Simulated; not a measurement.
# CsH6: what a guessed cell relaxes into, part 3 of 4

The task: take a trial cell of CsH6 to zero force and stress.

DFT PBE, scalar-relativistic, plane waves, PAW. The steps go on from the part before.

## (4) Full relaxation

The end of the coarse run is made exact in the group found at a tolerance of 0.06 Å and reduced to its primitive cell.

The input, input.yaml:

```yaml
crystal:
  lattice:
    - [-3.6817378848, 3.6817378848, 3.6817378848]
    - [3.6817378848, -3.6817378848, 3.6817378848]
    - [3.6817378848, 3.6817378848, -3.6817378848]
  atoms:
    - { symbol: Cs, position: [0.0, 0.0, 0.0] }
    - { symbol: H, position: [0.5520183732, 0.5520183732, 0.0] }
    - { symbol: H, position: [0.4479816268, 0.4479816268, 0.0] }
    - { symbol: H, position: [0.5520183732, 0.0, 0.5520183732] }
    - { symbol: H, position: [0.4479816268, 0.0, 0.4479816268] }
    - { symbol: H, position: [0.0, 0.5520183732, 0.5520183732] }
    - { symbol: H, position: [0.0, 0.4479816268, 0.4479816268] }
basis:
  ecutwfc: 420
kpoints:
  mp_grid: { grid: [8, 8, 8] }
hamiltonian:
  xc: pbe
scf:
  occupations: { method: gaussian, width: 0.1 }
output:
  forces: true
  stress: true
  eigenvalues: true
  write_density: true
  write_potential: true
  elf: true
  volumetric_format: npy
relax:
  adjacent_minimum: "off"
  f_tol: 0.01
  max_steps: 80
  cell: { stress_tol: 0.05 }
```

Started as:

```sh
dft run input.yaml --threads 1 --pin off --max-ram 2560MiB --backend cpu --events-out ev --progress --plain --runs-dir out
```

Log:

```text
Warning: RAYON_NUM_THREADS=1 ignored (pool sized by the plan → 1); use --threads N
Engine: dft, x86_64-unknown-linux-gnu
Pseudopotentials: kind: paw
Pseudopotential: Cs, paw, valence charge 9, recommended cutoff 420 eV (normal), Cs.paw
Pseudopotential: H, paw, valence charge 1, recommended cutoff 420 eV (normal), H.paw
Functional definition: PBE
  parameter kappa = 0.804
  parameter beta = 0.06672455060314922
  exchange = pbe_x(kappa = kappa, mu = beta*pi^2/3)
  correlation = pbe_c(beta = beta)
Crystal: 7 atoms, lattice volume = 199.627 Å³
Basis set: ecut = 420 eV, 3925 PW (Γ), exchange–correlation on 90×90×90 points (8 copies of the dense FFT grid, shifted against one another)
Bands: 15, of which v1, the nominal top of the filled ones, is band 8 counted from 1 (7 counted from 0)
Symmetry: 48 space group operations
Space group: Im-3m (ITA 229), of the structure as read, at distance tolerance 5.8e-5 Å
k-points: 29 of 512
Non-local potential: Cs, projectors of the file, l = 0: 3, l = 1: 2, l = 2: 2, l = 3: 2
Non-local potential: H, projectors of the file, l = 0: 2, l = 1: 1
PAW form: soft (Blöchl's): semilocal exchange-correlation on the pseudo side does not see the compensation charge
PAW one-centre angular grid: Cs, 194 points (default); XC on 64 Gauss nodes
PAW one-centre angular grid: H, 110 points (default); XC on 64 Gauss nodes
Initial density: superposition of atomic densities (neutral atoms: chi_scale 0, normalization atom), corrected by the library's trained network
Initial wavefunctions: pseudopotential atomic-orbital guess
Functional: x = pbe(κ = 0.804, μ = 0.2195149727645171), c = pbe(β = 0.06672455060314922)
SCF iter   1: F=—  HF=-5765.362028 eV  |F-HF|=—  |Δ(HF+E_count)|=         —  Δρ=6.29e-3  dr2=1.83e-1  ethr=1.77e-3  ⟨swp⟩=7.1  Hψ=3024  notcnv=0
preconditioner: auto → LDOS  [metal: Δε(μ)=0.035 eV  Ē_g=1.893 eV  σ=0.100 eV  W_gap=0.19  n_scr=18 (ndim 8)  ℏωp=2.6 eV  f_vac=0.062  D(μ)=4.24/eV (n_scr^D=18)  β→1.0]
SCF iter   2: F=—  HF=-5765.250989 eV  |F-HF|=—  |Δ(HF+E_count)|=   1.11e-1  Δρ=2.56e-3  dr2=3.46e-2  ethr=1.22e-3  ⟨swp⟩=2.8  Hψ=927  notcnv=0  defer=56
SCF iter   3: F=—  HF=-5765.287367 eV  |F-HF|=—  |Δ(HF+E_count)|=   3.64e-2  Δρ=1.26e-3  dr2=9.62e-3  ethr=2.30e-4  ⟨swp⟩=2.7  Hψ=634  notcnv=0  defer=56
SCF iter   4: F=—  HF=-5765.296094 eV  |F-HF|=—  |Δ(HF+E_count)|=   8.73e-3  Δρ=3.10e-4  dr2=3.21e-4  ethr=6.42e-5  ⟨swp⟩=2.1  Hψ=666  notcnv=0  defer=56
SCF iter   5: F=—  HF=-5765.296265 eV  |F-HF|=—  |Δ(HF+E_count)|=   1.71e-4  Δρ=1.01e-4  dr2=2.00e-5  ethr=2.14e-6  ⟨swp⟩=2.0  Hψ=743  notcnv=0  defer=55
SCF iter   6: F=—  HF=-5765.296330 eV  |F-HF|=—  |Δ(HF+E_count)|=   6.53e-5  Δρ=1.15e-5  dr2=4.77e-7  ethr=1.33e-7  ⟨swp⟩=2.0  Hψ=627  notcnv=0  defer=55
SCF iter   7: F=-5765.296332 eV  HF=-5765.296332 eV  |F-HF|=5.84e-8  |Δ(HF+E_count)|=   1.78e-6  Δρ=2.83e-6  dr2=3.43e-8  ethr=6.67e-10  ⟨swp⟩=15.6  Hψ=3468  notcnv=0
SCF 1 converged in 7 iterations: F = -5765.296332 eV  dr2 = 3.43e-8
relax step   1: F+E_penalty+E_count = -5765.29633232 eV  Δ(F+E_penalty+E_count) = +0.000e0 eV  max|allowed force component| = 5.511e-2 eV/Å  Δτ_max = 0.0000 Å  P = +0.307 GPa  Ω = 199.627 Å³  (7 SCF iters, dr2 threshold 1.00e-7 eV, accepted)
Crystal: 7 atoms, lattice volume = 205.251 Å³
Basis set: ecut = 420 eV, 4093 PW (Γ), exchange–correlation on 90×90×90 points (8 copies of the dense FFT grid, shifted against one another)
Initial density: handed on by an earlier stage of this run
Initial wavefunctions: those handed on with the density
iter 1 solved again at ethr=1.33e-5 eV; its pass at ethr=3.10e-3 eV (dr2=1.99e-3 eV) is discarded
SCF iter   1: F=—  HF=-5765.305826 eV  |F-HF|=—  |Δ(HF+E_count)|=         —  Δρ=8.84e-4  dr2=1.98e-3  ethr=1.33e-5  ⟨swp⟩=1.8  Hψ=2963  notcnv=0
preconditioner: auto → Kerker (q_TF=auto, 1.764 Å⁻¹)  [metal: Δε(μ)=0.015 eV  Ē_g=1.947 eV  σ=0.100 eV  W_gap=0.09  n_scr=18 (ndim 8)  ℏωp=2.6 eV  f_vac=0.000  D(μ)=4.58/eV (n_scr^D=18)]
SCF iter   2: F=—  HF=-5765.305357 eV  |F-HF|=—  |Δ(HF+E_count)|=   4.69e-4  Δρ=4.75e-4  dr2=6.74e-4  ethr=1.32e-5  ⟨swp⟩=1.0  Hψ=435  notcnv=0
SCF iter   3: F=—  HF=-5765.305182 eV  |F-HF|=—  |Δ(HF+E_count)|=   1.76e-4  Δρ=1.03e-4  dr2=2.05e-5  ethr=4.49e-6  ⟨swp⟩=2.0  Hψ=538  notcnv=0
SCF iter   4: F=—  HF=-5765.305235 eV  |F-HF|=—  |Δ(HF+E_count)|=   5.33e-5  Δρ=2.45e-5  dr2=1.39e-6  ethr=1.37e-7  ⟨swp⟩=2.0  Hψ=550  notcnv=0
SCF iter   5: F=—  HF=-5765.305238 eV  |F-HF|=—  |Δ(HF+E_count)|=   2.79e-6  Δρ=7.40e-6  dr2=2.51e-7  ethr=1.57e-9  ⟨swp⟩=11.5  Hψ=3131  notcnv=0
SCF iter   6: F=-5765.305238 eV  HF=-5765.305238 eV  |F-HF|=1.14e-8  |Δ(HF+E_count)|=   7.58e-7  Δρ=1.78e-6  dr2=2.01e-8  ethr=1.57e-9  ⟨swp⟩=10.2  Hψ=2766  notcnv=0
SCF 2 converged in 6 iterations: F = -5765.305238 eV  dr2 = 2.01e-8
relax step   2: F+E_penalty+E_count = -5765.30523850 eV  Δ(F+E_penalty+E_count) = -8.906e-3 eV  max|allowed force component| = 2.470e-2 eV/Å  Δτ_max = 0.0042 Å  P = +0.273 GPa  Ω = 205.251 Å³  energy of the carried Pulay correction = -2.288e-3 eV  (6 SCF iters, dr2 threshold 2.35e-7 eV, accepted)
Crystal: 7 atoms, lattice volume = 236.943 Å³
Basis set: ecut = 420 eV, 4585 PW (Γ), exchange–correlation on 90×90×90 points (8 copies of the dense FFT grid, shifted against one another)
iter 1 solved again at ethr=5.29e-4 eV; its pass at ethr=3.10e-3 eV (dr2=7.94e-2 eV) is discarded
SCF iter   1: F=—  HF=-5765.352058 eV  |F-HF|=—  |Δ(HF+E_count)|=         —  Δρ=5.28e-3  dr2=7.94e-2  ethr=5.29e-4  ⟨swp⟩=1.0  Hψ=3261  notcnv=0
preconditioner: auto → LDOS  [metal: Δε(μ)=0.039 eV  Ē_g=1.866 eV  σ=0.100 eV  W_gap=0.21  n_scr=18 (ndim 8)  ℏωp=2.4 eV  f_vac=0.146  D(μ)=5.42/eV (n_scr^D=42)  β→1.0]
SCF iter   2: F=—  HF=-5765.317401 eV  |F-HF|=—  |Δ(HF+E_count)|=   3.47e-2  Δρ=1.34e-3  dr2=2.64e-3  ethr=5.29e-4  ⟨swp⟩=2.0  Hψ=754  notcnv=0
SCF iter   3: F=—  HF=-5765.322132 eV  |F-HF|=—  |Δ(HF+E_count)|=   4.73e-3  Δρ=2.62e-4  dr2=3.59e-4  ethr=1.76e-5  ⟨swp⟩=3.0  Hψ=1028  notcnv=0  defer=43
SCF iter   4: F=—  HF=-5765.322729 eV  |F-HF|=—  |Δ(HF+E_count)|=   5.97e-4  Δρ=1.27e-4  dr2=9.91e-5  ethr=2.40e-6  ⟨swp⟩=2.7  Hψ=610  notcnv=0  defer=43
SCF iter   5: F=—  HF=-5765.322784 eV  |F-HF|=—  |Δ(HF+E_count)|=   5.50e-5  Δρ=4.98e-5  dr2=1.66e-5  ethr=6.61e-7  ⟨swp⟩=2.3  Hψ=600  notcnv=0  defer=43
SCF iter   6: F=—  HF=-5765.322804 eV  |F-HF|=—  |Δ(HF+E_count)|=   2.02e-5  Δρ=1.23e-5  dr2=1.35e-6  ethr=1.11e-7  ⟨swp⟩=2.6  Hψ=612  notcnv=0  defer=43
SCF iter   7: F=-5765.322806 eV  HF=-5765.322806 eV  |F-HF|=5.84e-8  |Δ(HF+E_count)|=   1.55e-6  Δρ=2.83e-6  dr2=4.68e-8  ethr=1.25e-9  ⟨swp⟩=14.0  Hψ=3350  notcnv=0
SCF 3 converged in 7 iterations: F = -5765.322806 eV  dr2 = 4.68e-8
relax step   3: F+E_penalty+E_count = -5765.32280594 eV  Δ(F+E_penalty+E_count) = -1.757e-2 eV  max|allowed force component| = 2.983e-1 eV/Å  Δτ_max = 0.0144 Å  P = -0.092 GPa  Ω = 236.943 Å³  energy of the carried Pulay correction = -1.408e-2 eV  (7 SCF iters, dr2 threshold 1.87e-7 eV, accepted)
[... from here on, the SCF cycles and remarks between the steps are left out ...]
relax step   4: F+E_penalty+E_count = -5765.32566904 eV  Δ(F+E_penalty+E_count) = -2.863e-3 eV  max|allowed force component| = 7.342e-2 eV/Å  Δτ_max = 0.0142 Å  P = +0.042 GPa  Ω = 252.778 Å³  energy of the carried Pulay correction = -1.936e-2 eV  (6 SCF iters, dr2 threshold 7.00e-7 eV, accepted)
relax step   5: F+E_penalty+E_count = -5765.32590560 eV  Δ(F+E_penalty+E_count) = -2.366e-4 eV  max|allowed force component| = 1.246e-3 eV/Å  Δτ_max = 0.0010 Å  P = +0.004 GPa  Ω = 252.870 Å³  energy of the carried Pulay correction = -1.939e-2 eV  (3 SCF iters, dr2 threshold 3.37e-7 eV, accepted)
relax step   6: F+E_penalty+E_count = -5765.36148573 eV  Δ(F+E_penalty+E_count) = -3.558e-2 eV  max|allowed force component| = 7.019e-4 eV/Å  Δτ_max = 0.0000 Å  P = +0.103 GPa  Ω = 252.870 Å³  stress off target by 1.03e-1 GPa  SCF on the basis re-selected at this cell (its energy is not comparable with the rows above)  (8 SCF iters)
relax step   7: F+E_penalty+E_count = -5765.36435100 eV  Δ(F+E_penalty+E_count) = -2.865e-3 eV  max|allowed force component| = 2.082e-2 eV/Å  Δτ_max = 0.0110 Å  P = +0.064 GPa  Ω = 275.622 Å³  energy of the carried Pulay correction = -8.139e-3 eV  (8 SCF iters, dr2 threshold 2.64e-8 eV, accepted)
relax step   8: F+E_penalty+E_count = -5765.35622615 eV  Δ(F+E_penalty+E_count) = +8.125e-3 eV  max|allowed force component| = 6.891e-2 eV/Å  Δτ_max = 0.0131 Å  P = +0.030 GPa  Ω = 305.903 Å³  energy of the carried Pulay correction = -2.117e-2 eV  (8 SCF iters, dr2 threshold 2.71e-8 eV, accepted)
relax step   9: F+E_penalty+E_count = -5765.35653654 eV  Δ(F+E_penalty+E_count) = -3.104e-4 eV  max|allowed force component| = 1.014e-2 eV/Å  Δτ_max = 0.0012 Å  P = -0.003 GPa  Ω = 305.707 Å³  energy of the carried Pulay correction = -2.108e-2 eV  (3 SCF iters, dr2 threshold 2.97e-7 eV, accepted)
relax step  10: F+E_penalty+E_count = -5765.35641245 eV  Δ(F+E_penalty+E_count) = +1.241e-4 eV  max|allowed force component| = 2.657e-5 eV/Å  Δτ_max = 0.0002 Å  P = +0.001 GPa  Ω = 305.985 Å³  energy of the carried Pulay correction = -2.121e-2 eV  (5 SCF iters, dr2 threshold 6.43e-9 eV, accepted)
Basis set: ecut = 420 eV, 5979 PW (Γ), exchange–correlation on 100×100×100 points (8 copies of the dense FFT grid, shifted against one another)
iter 1 solved again at ethr=7.46e-7 eV; its pass at ethr=3.10e-3 eV (dr2=1.12e-4 eV) is discarded
SCF iter   1: F=—  HF=-5765.351354 eV  |F-HF|=—  |Δ(HF+E_count)|=         —  Δρ=5.35e-4  dr2=8.74e-5  ethr=7.46e-7  ⟨swp⟩=3.4  Hψ=4350  notcnv=0
preconditioner: auto → LDOS  [metal: Δε(μ)=0.008 eV  Ē_g=1.748 eV  σ=0.100 eV  W_gap=0.05  n_scr=18 (ndim 8)  ℏωp=2.1 eV  f_vac=0.118  D(μ)=7.57/eV (n_scr^D=54)  β→1.0]
SCF iter   2: F=—  HF=-5765.382248 eV  |F-HF|=—  |Δ(HF+E_count)|=   3.09e-2  Δρ=4.81e-5  dr2=7.56e-6  ethr=5.83e-7  ⟨swp⟩=3.4  Hψ=829  notcnv=0
SCF iter   3: F=—  HF=-5765.382255 eV  |F-HF|=—  |Δ(HF+E_count)|=   6.98e-6  Δρ=1.26e-5  dr2=7.43e-7  ethr=5.04e-8  ⟨swp⟩=2.6  Hψ=617  notcnv=0
SCF iter   4: F=—  HF=-5765.382247 eV  |F-HF|=—  |Δ(HF+E_count)|=   8.16e-6  Δρ=4.09e-6  dr2=1.79e-7  ethr=4.96e-9  ⟨swp⟩=2.7  Hψ=649  notcnv=0
SCF iter   5: F=—  HF=-5765.382247 eV  |F-HF|=—  |Δ(HF+E_count)|=   2.47e-7  Δρ=2.18e-6  dr2=4.19e-8  ethr=1.19e-9  ⟨swp⟩=2.0  Hψ=622  notcnv=0
SCF iter   6: F=—  HF=-5765.382247 eV  |F-HF|=—  |Δ(HF+E_count)|=   6.00e-8  Δρ=9.25e-7  dr2=1.30e-8  ethr=2.79e-10  ⟨swp⟩=2.5  Hψ=667  notcnv=0
SCF iter   7: F=—  HF=-5765.382247 eV  |F-HF|=—  |Δ(HF+E_count)|=   1.24e-8  Δρ=4.93e-7  dr2=1.65e-9  ethr=8.65e-11  ⟨swp⟩=2.0  Hψ=622  notcnv=0
SCF iter   8: F=-5765.382247 eV  HF=-5765.382247 eV  |F-HF|=1.92e-10  |Δ(HF+E_count)|=   2.93e-9  Δρ=9.92e-8  dr2=5.94e-11  ethr=1.00e-12  ⟨swp⟩=5.5  Hψ=2033  notcnv=0
SCF 11 converged in 8 iterations: F = -5765.382247 eV  dr2 = 5.94e-11
relax step  11: F+E_penalty+E_count = -5765.38224738 eV  Δ(F+E_penalty+E_count) = -2.583e-2 eV  max|allowed force component| = 8.779e-4 eV/Å  Δτ_max = 0.0000 Å  P = +0.030 GPa  Ω = 305.985 Å³  stress off target by 3.03e-2 GPa  SCF on the basis re-selected at this cell (its energy is not comparable with the rows above)  (8 SCF iters)
basis re-selected at this cell: Δ(F+E_penalty+E_count) = -2.583e-2 eV, ΔP = +0.030 GPa vs the last step (what re-selecting the basis moved, of the pressure what is left beyond the Pulay correction that the steps carried, after the strain that the cell walked since its last selection, with what the two solves' SCF thresholds leave and, on support functions, any second-order correction that the steps lacked; it is no measure of the basis error at this ecutwfc). The dense FFT grid was sized anew with the basis: this SCF ran on 50×50×50 points, the steps before it on 48×48×48, so part of this shift can come from that change (see relax.cell in the input reference). This SCF's stress stands 3.03e-2 GPa from its target on what of the cell is left free (relax.cell.stress_tol is 5.00e-2 GPa) and its largest allowed force component is 8.78e-4 eV/Å (relax.f_tol is 1.00e-2 eV/Å): within both
SCF converged after 8 iterations
Free energy (F): -5765.382247 eV
Harris-Foulkes:  -5765.382247 eV  (|F-HF|=1.92e-10)
Internal energy: -5765.344366 eV  (E = F + TS)
E sigma→0 (E₀):  -5765.363307 eV
Entropy (-TS):   -0.037882 eV (-5.412 meV/atom)
Fermi energy:    0.114007 eV
--- Per-component energies (eV) ---
  E_band       = -164.855019
  E_kinetic    = 220.721845
  E_local      = -646.966795  (includes V_loc(G=0)·N_el)
  E_nonlocal   = 40.336014
  E_hartree    = 218.799713
  E_xc         = -225.030665
  E_vxc        = -191.491568  (∫ρ·V_xc dr)
  E_paw        = -5070.165652  (= ΣΔE_a)
  E_vpaw       = -25.046589  (= ΣTr[D̂ρ^β])
  E_aug_tail   = -0.007506  (compensation charges beyond the density's cutoff)
  E_ewald      = -303.031320
  E_smearing   = -0.037882  (= −TS)
  E_closure    = 0.000000  (closes the sum)
  Σ components = -5765.382247   (vs F -5765.382247, Δ=0.00e0)
--- Forces (eV/Å), atoms counted from 1 ---
  atom   1  Cs    -0.00000000     0.00000000     0.00000000
  atom   2  H      0.00000000    -0.00000000    -0.00087788
  atom   3  H     -0.00000000     0.00000000     0.00087788
  atom   4  H      0.00000000    -0.00087788     0.00000000
  atom   5  H     -0.00000000     0.00087788    -0.00000000
  atom   6  H     -0.00087788    -0.00000000    -0.00000000
  atom   7  H      0.00087788     0.00000000     0.00000000
  max |Σ_I F_I| component: 1.76e-19 eV/Å
--- Stress (GPa, compression-positive) ---
        0.030321       0.000000       0.000000
       -0.000000       0.030321      -0.000000
       -0.000000       0.000000       0.030321
  P = ⅓ Tr σ = 0.0303 GPa (0.303 kbar)
--- Band table (eV; the first three rows and the last of 29) ---
  k-point 0: bands = ["-24.3844", "-11.1771", "-11.1771", "-11.1771", "-8.2895", "-8.1368", "-8.1368", "0.0967", "1.8213", "1.8213", "1.8213", "2.2041", "2.2041", "2.2041", "2.7980"]
  k-point 1: bands = ["-24.3844", "-11.1780", "-11.1775", "-11.1772", "-8.2823", "-8.1411", "-8.1359", "0.0939", "1.6542", "1.6977", "1.7866", "2.0168", "2.1467", "2.2910", "2.7964"]
  k-point 2: bands = ["-24.3844", "-11.1801", "-11.1784", "-11.1776", "-8.2630", "-8.1536", "-8.1338", "0.0823", "1.4520", "1.4932", "1.7375", "1.7602", "1.9886", "2.4752", "2.8169"]
  k-point 28: bands = ["-24.3844", "-11.1793", "-11.1793", "-11.1793", "-8.2250", "-8.2250", "-8.1066", "0.9229", "0.9229", "0.9229", "1.5358", "2.2815", "2.2815", "2.6147", "2.6147"]
--- Relaxed structure (9 steps of the walk, 9 accepted, 2 SCFs on fresh bases) ---
  F+E_penalty+E_count = -5765.38224738 eV   max|allowed force component| = 8.779e-4 eV/Å   (the final SCF, on the basis selected at the relaxed cell)
  cell:  # Å, volume = 305.9848 Å³
    - [-4.245021858418403, 4.245021858418403, 4.245021858418403]
    - [4.245021858418403, -4.245021858418403, 4.245021858418403]
    - [4.245021858418403, 4.245021858418403, -4.245021858418403]
  atoms:
    - { symbol: Cs, position: [-9.255119861099157e-20, -7.151683529031046e-20, -4.627559930549632e-20] }
    - { symbol: H, position: [0.5445468370204352, 0.5445468370204352, -4.6275599305494425e-20] }
    - { symbol: H, position: [0.45545316297956473, 0.45545316297956473, -4.627559930549786e-20] }
    - { symbol: H, position: [0.5445468370204352, -7.151683529031039e-20, 0.5445468370204352] }
    - { symbol: H, position: [0.45545316297956473, -7.15168352903103e-20, 0.45545316297956473] }
    - { symbol: H, position: [-9.255119861098542e-20, 0.5445468370204352, 0.5445468370204352] }
    - { symbol: H, position: [-9.255119861098686e-20, 0.45545316297956473, 0.45545316297956473] }
```

It took 3 min on 1 thread of Intel Xeon at 2.50GHz (Skylake/Cascade Lake), shared host; peak memory 0.56 GiB.

The steps of the relaxation:

| step | energy from step 1 (eV/cell) | largest force component (eV/Å) | pressure (GPa) | volume (Å³) |
| --- | --- | --- | --- | --- |
| 1 | 0.0000 | 0.0551 | 0.31 | 199.63 |
| 2 | -0.0089 | 0.0247 | 0.27 | 205.25 |
| 3 | -0.0265 | 0.2983 | -0.09 | 236.94 |
| 4 | -0.0293 | 0.0734 | 0.04 | 252.78 |
| 5 | -0.0296 | 0.0012 | 0.00 | 252.87 |
| 6 | -0.0652 | 0.0007 | 0.10 | 252.87 |
| 7 | -0.0680 | 0.0208 | 0.06 | 275.62 |
| 8 | -0.0599 | 0.0689 | 0.03 | 305.90 |
| 9 | -0.0602 | 0.0101 | 0.00 | 305.71 |
| 10 | -0.0601 | 0.0000 | 0.00 | 305.98 |
| 11 | -0.0859 | 0.0009 | 0.03 | 305.98 |

Step 1 is the start. Steps 6, 11 each repeat the geometry before them on a plane-wave basis chosen anew, so the energy can jump there without any move. The walk judges its steps with a correction for the finite basis (Pulay term) that this column leaves out, so accepted steps can climb here and lower ones be refused.

Lengths and angles in the start's conventional setting:

|  | before | after | change |
| --- | --- | --- | --- |
| a (Å) | 7.363 | 8.490 | +15.3 % |
| b (Å) | 7.363 | 8.490 | +15.3 % |
| c (Å) | 7.363 | 8.490 | +15.3 % |
| volume (Å³/atom) | 28.52 | 43.71 | +53.3 % |
| shortest distance (Å) | 0.766 | 0.756 | -1.3 % |
| space group (0.01 Å) | Im-3m | Im-3m | same |

Forces and stress were held to the start's 48 operations: a distortion of lower symmetry was not tested.

The maps below are laid out on this run's own conventional cell (a, b, c = 8.490, 8.490, 8.490 Å).

Density in a lattice plane of the grid's cell (edges 8.49 and 8.49 Å, at 0.000 of the third edge), which holds Cs and H.

Values in e/Å³, 12 rows by 12 columns:
```
 1.09  0.72  0.08  0.01  0.02  0.12  0.25  0.12  0.02  0.01  0.08  0.72
 0.16  0.08  0.02  0.01  0.00  0.01  0.01  0.01  0.00  0.01  0.02  0.08
 0.02  0.01  0.01  0.00  0.00  0.00  0.00  0.00  0.00  0.00  0.01  0.01
 0.03  0.02  0.00  0.00  0.00  0.01  0.01  0.01  0.00  0.00  0.00  0.02
 0.74  0.12  0.01  0.00  0.01  0.08  0.25  0.08  0.01  0.00  0.01  0.12
 1.78  0.25  0.01  0.00  0.01  0.25  1.78  0.25  0.01  0.00  0.01  0.25
 0.74  0.12  0.01  0.00  0.01  0.08  0.25  0.08  0.01  0.00  0.01  0.12
 0.03  0.02  0.00  0.00  0.00  0.01  0.01  0.01  0.00  0.00  0.00  0.02
 0.02  0.01  0.01  0.00  0.00  0.00  0.00  0.00  0.00  0.00  0.01  0.01
 0.16  0.08  0.02  0.01  0.00  0.01  0.01  0.01  0.00  0.01  0.02  0.08
 1.09  0.72  0.08  0.01  0.02  0.12  0.25  0.12  0.02  0.01  0.08  0.72
-0.05  1.09  0.16  0.02  0.03  0.74  1.78  0.74  0.03  0.02  0.16  1.09
```
Columns run along the first of these edges and rows up along the second, over one cell in 12 and 12 even steps from the bottom left corner. Atoms in the plane (fractional): Cs at (0.00, 0.00), H at (0.00, 0.54), H at (0.00, 0.46), H at (0.54, 0.00), H at (0.46, 0.00).

ELF in the same plane.

Ten even steps from ' ' (0.00) to '@' (1.00):
```
::**%%%%++..    ::%%@@@@@@@@@@%%::    ..++%%%%**
%%%%%%##--        ==@@@@@@@@@@==        --##%%%%
####++--..          --**##**--          ..--++##
::::..                                      ..::
          ....                      ....        
                                                
**++::              ::**##**::              ::++
@@@@@@++          ++@@@@@@@@@@++          ++@@@@
@@@@@@@@::      ::@@@@@@@@@@@@@@::      ::@@@@@@
@@@@@@@@--      --@@@@@@@@@@@@@@--      --@@@@@@
@@@@@@@@::      ::@@@@@@@@@@@@@@::      ::@@@@@@
@@@@@@++          ++@@@@@@@@@@++          ++@@@@
**++::              ::**##**::              ::++
                                                
          ....                      ....        
::::..                                      ..::
####++--..          --**##**--          ..--++##
%%%%%%##--        ==@@@@@@@@@@==        --##%%%%
::**%%%%++..    ::%%@@@@@@@@@@%%::    ..++%%%%**
  ..##%%**..    --@@@@@@@@@@@@@@--    ..**%%##..
```
Columns run along the first of these edges and rows up along the second, over one cell in 24 and 20 even steps from the bottom left corner. Atoms in the plane (fractional): Cs at (0.00, 0.00), H at (0.00, 0.54), H at (0.00, 0.46), H at (0.54, 0.00), H at (0.46, 0.00).

Both are smooth fields of the valence electrons: close to the nuclei they are not physical.

The highest ELF values outside the cores: 1.00 at H.

(Continued in part 4 of 4.)
